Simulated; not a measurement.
# C₂H₄AlF: one molecule under many settings, part 2 of 2

Gaussian basis; the settings change from run to run.

### Step 9. HSE06/cc-pVDZ

This run has charge +1, multiplicity 2, D4 dispersion.

The input, in.yaml:

```yaml
crystal:
  periodic: [false, false, false]
  atoms:
    - {symbol: F, position_ang: [-0.465612, 2.531371, 0.114000]}
    - {symbol: C, position_ang: [-0.140943, 1.282878, -0.238823]}
    - {symbol: C, position_ang: [-0.214132, 0.246559, 0.585996]}
    - {symbol: Al, position_ang: [0.291762, -1.488316, -0.083734]}
    - {symbol: H, position_ang: [0.182607, 1.251481, -1.276284]}
    - {symbol: H, position_ang: [-0.560213, 0.455943, 1.596260]}
    - {symbol: H, position_ang: [0.768774, -1.565111, -1.595499]}
    - {symbol: H, position_ang: [0.229958, -2.771905, 0.842284]}
basis:
  gaussian: {orbitals: cc-pVDZ}
total_charge: 1
magnetization: {spin_polarized: true, initial_magnetization: 1}
hamiltonian: {xc: {name: HSE06}, dispersion: d4}
```

Run with:

```bash
dft run in.yaml --threads 2 --pin off --events-out ev --progress --plain --max-ram 4352MiB
```

Log:

```text
Functional definition: HSE06
  name "HSE06"
  cite "Heyd, Scuseria & Ernzerhof, J. Chem. Phys. 118, 8207 (2003) doi:10.1063/1.1564060"
  cite "Krukau, Vydrov, Izmaylov & Scuseria, J. Chem. Phys. 125, 224106 (2006) doi:10.1063/1.2404663"
  cite "Heyd & Scuseria, J. Chem. Phys. 120, 7274 (2004) doi:10.1063/1.1668634"
  cite "Ernzerhof & Perdew, J. Chem. Phys. 109, 3313 (1998) doi:10.1063/1.476928"
  cite "Perdew, Burke & Ernzerhof, Phys. Rev. Lett. 77, 3865 (1996) doi:10.1103/PhysRevLett.77.3865"
  parent pbe
  parameter a = 0.25
  parameter omega = 0.11/bohr
  # The whole range is PBE's own exchange, as in plane waves. The composition of these papers is wPBEh.
  exchange = pbe_x - a*pbe_x_sr(omega) + a*exact_x_sr(omega)
  correlation = pbe_c
743 factors; integrals over basis functions are off by at most 1.2e-3 eV
81 factors; integrals over basis functions are off by at most 1.0e-6 eV
mean field evaluation 1: about -11420.6781 eV, gradient 4.8e1 eV
mean field evaluation 2: about -11284.2128 eV, gradient 1.4e2 eV
mean field evaluation 4: about -11431.1347 eV, gradient 1.3e1 eV
mean field evaluation 8: about -11432.7217 eV, gradient 2.7e0 eV
mean field evaluation 16: about -11432.9848 eV, gradient 4.0e-1 eV
mean field evaluation 32: about -11432.9862 eV, gradient 7.1e-5 eV
mean field evaluation 64: about -11432.9032 eV, gradient 1.1e0 eV
mean field -11432.98619512 eV, -420.1544931141 hartree, gradient 1.3e-5 eV, S^2 0.754795; 6 other end points of the search recorded, 0 dependent functions left out
reference -11432.98623390 eV, -420.1544945394 hartree; 19, 18 occupied and 61, 62 virtual orbitals, 743 factors
Total energy: -11433.06842953 eV, -420.1575151730 hartree
```

Run time: 13 s. Hardware: 2 threads of Arm Neoverse N1, shared host.

⟨S²⟩ 0.755.

### Step 10. LC-wPBE/def2-SVPD

Set apart from the defaults: unrestricted orbitals, atoms shaken by 0.08 Å, a grid of angular degree 23.

The input, in.yaml:

```yaml
crystal:
  periodic: [false, false, false]
  atoms:
    - {symbol: F, position_ang: [-0.520238, 2.430392, -0.041566]}
    - {symbol: C, position_ang: [-0.052879, 1.231428, -0.337160]}
    - {symbol: C, position_ang: [-0.286914, 0.139875, 0.622819]}
    - {symbol: Al, position_ang: [0.320854, -1.357406, 0.006001]}
    - {symbol: H, position_ang: [0.149651, 1.209183, -1.275403]}
    - {symbol: H, position_ang: [-0.507944, 0.417655, 1.582902]}
    - {symbol: H, position_ang: [0.783355, -1.451971, -1.607217]}
    - {symbol: H, position_ang: [0.207611, -2.816489, 0.825793]}
basis:
  gaussian: {orbitals: def2-SVPD, final_grid: {core_spheres: 8, valence_spheres: 7, degree: 23}}
magnetization: {spin_polarized: true, initial_magnetization: 0}
hamiltonian: {xc: {name: LC-wPBE}}
output: {forces: true}
```

Same command.

Log:

```text
Functional definition: LC-wPBE
  name "LC-wPBE"
  cite "Vydrov & Scuseria, J. Chem. Phys. 125, 234109 (2006) doi:10.1063/1.2409292"
  cite "Heyd & Scuseria, J. Chem. Phys. 120, 7274 (2004) doi:10.1063/1.1668634"
  cite "Ernzerhof & Perdew, J. Chem. Phys. 109, 3313 (1998) doi:10.1063/1.476928"
  cite "Perdew, Burke & Ernzerhof, Phys. Rev. Lett. 77, 3865 (1996) doi:10.1103/PhysRevLett.77.3865"
  parent pbe
  parameter omega = 0.4/bohr
  exchange = pbe_x_sr(omega) + exact_x_lr(omega)
  correlation = pbe_c
1008 factors; their error is unknown
504 factors; integrals over basis functions are off by at most 4.1e-5 eV
mean field evaluation 1: about -11436.5514 eV, gradient 2.5e1 eV
mean field evaluation 2: about -11437.1110 eV, gradient 2.3e1 eV
mean field evaluation 4: about -11439.4397 eV, gradient 1.1e0 eV
mean field evaluation 8: about -11439.4487 eV, gradient 4.1e-2 eV
mean field evaluation 16: about -11439.3837 eV, gradient 2.8e-5 eV
mean field -11439.38366433 eV, -420.3895957715 hartree, gradient 2.8e-5 eV, S^2 0.000000; 1 other end points of the search recorded, 0 dependent functions left out
the calculation of the forces begins
reference -11439.38366434 eV, -420.3895957718 hartree; 19, 19 occupied and 100, 100 virtual orbitals, 1008 factors
Total energy: -11439.38366434 eV, -420.3895957718 hartree
Atom 0 at    -0.520238     2.430392    -0.041566 Å, force     0.389744     0.813156     0.309250 eV/Å
Atom 1 at    -0.052879     1.231428    -0.337160 Å, force    -4.272498    -3.779616    10.598322 eV/Å
Atom 2 at    -0.286914     0.139875     0.622819 Å, force     1.362782     7.201603    -4.984710 eV/Å
Atom 3 at     0.320854    -1.357406     0.006001 Å, force     1.499301    -5.678509    -2.355263 eV/Å
Atom 4 at     0.149651     1.209183    -1.275403 Å, force     2.084989    -0.772979    -6.802097 eV/Å
Atom 5 at    -0.507944     0.417655     1.582902 Å, force    -1.108539     1.101059     2.639762 eV/Å
Atom 6 at     0.783355    -1.451971    -1.607217 Å, force    -0.162679     0.187309     1.011940 eV/Å
Atom 7 at     0.207611    -2.816489     0.825793 Å, force     0.206898     0.927978    -0.417203 eV/Å
Dipole moment:     0.069194     0.233497     0.018732 e Å
```

Wall time 7 s (2 threads of Arm Neoverse N1, shared host); peak memory 0.31 GiB.

Largest force 12.036 eV/Å, dipole 1.17 D, ⟨S²⟩ 0.000.

### Step 11. All runs side by side

| level | charge | multiplicity | geometry | functions | energy (eV) | time |
| --- | --- | --- | --- | --- | --- | --- |
| CAM-B3LYP/6-31G* | 0 | 1 | scaled | 72 | -11448.913 | 2.6 s |
| HF/def2-TZVPD | 0 | 1 | relaxed | 193 | -11414.237 | 4.2 s |
| wB97/x2c-TZVPPall | 0 | 1 | relaxed | 191 | -11468.210 | 11 s |
| HSE06/cc-pVDZ | -1 | 2 | relaxed | 80 | -11443.130 | 16 s |
| B97M-V/ANO-RCC-VTZP | 0 | 1 | relaxed | 180 | -11467.104 | 26 s |
| wB97X/def2-TZVPD | 0 | 1 | relaxed | 193 | -11452.733 | 16 s |
| revPBE0/def2-mTZVP | 1 | 2 | relaxed, point charge | 91 | -11443.226 | 3.9 s |
| HSE06/cc-pVDZ | 1 | 2 | relaxed | 80 | -11433.068 | 13 s |
| LC-wPBE/def2-SVPD | 0 | 1 | shaken | 119 | -11439.384 | 7 s |

### Step 12. Outcome

What follows sums up all 2 parts.

| quantity | value |
| --- | --- |
| runs | 9 |
| quickest | CAM-B3LYP/6-31G*, 2.6 s |
| slowest | B97M-V/ANO-RCC-VTZP, 26 s |
| spread of total energies, same state and geometry | 54.0 eV |
| dipole, same state and geometry | 0.25 to 0.83 D |

In words: B97M-V/ANO-RCC-VTZP took 10 times as long as CAM-B3LYP/6-31G*. The jobs differ in tasks and options as well as level. Total energies at one charge and spin differ by 54 eV between levels, so only differences within one level mean anything. Some of these runs are scalar-relativistic and others not, which shifts the totals of all-electron atoms past neon by eV; core potentials, where a basis has them, take the core out of the total altogether. At the PBE0-D4/def2-TZVP geometry and in the same state, runs without warnings or point charges leave forces up to 0.77 eV/Å (HF/def2-TZVPD), against 12.0 eV/Å where the atoms were moved.
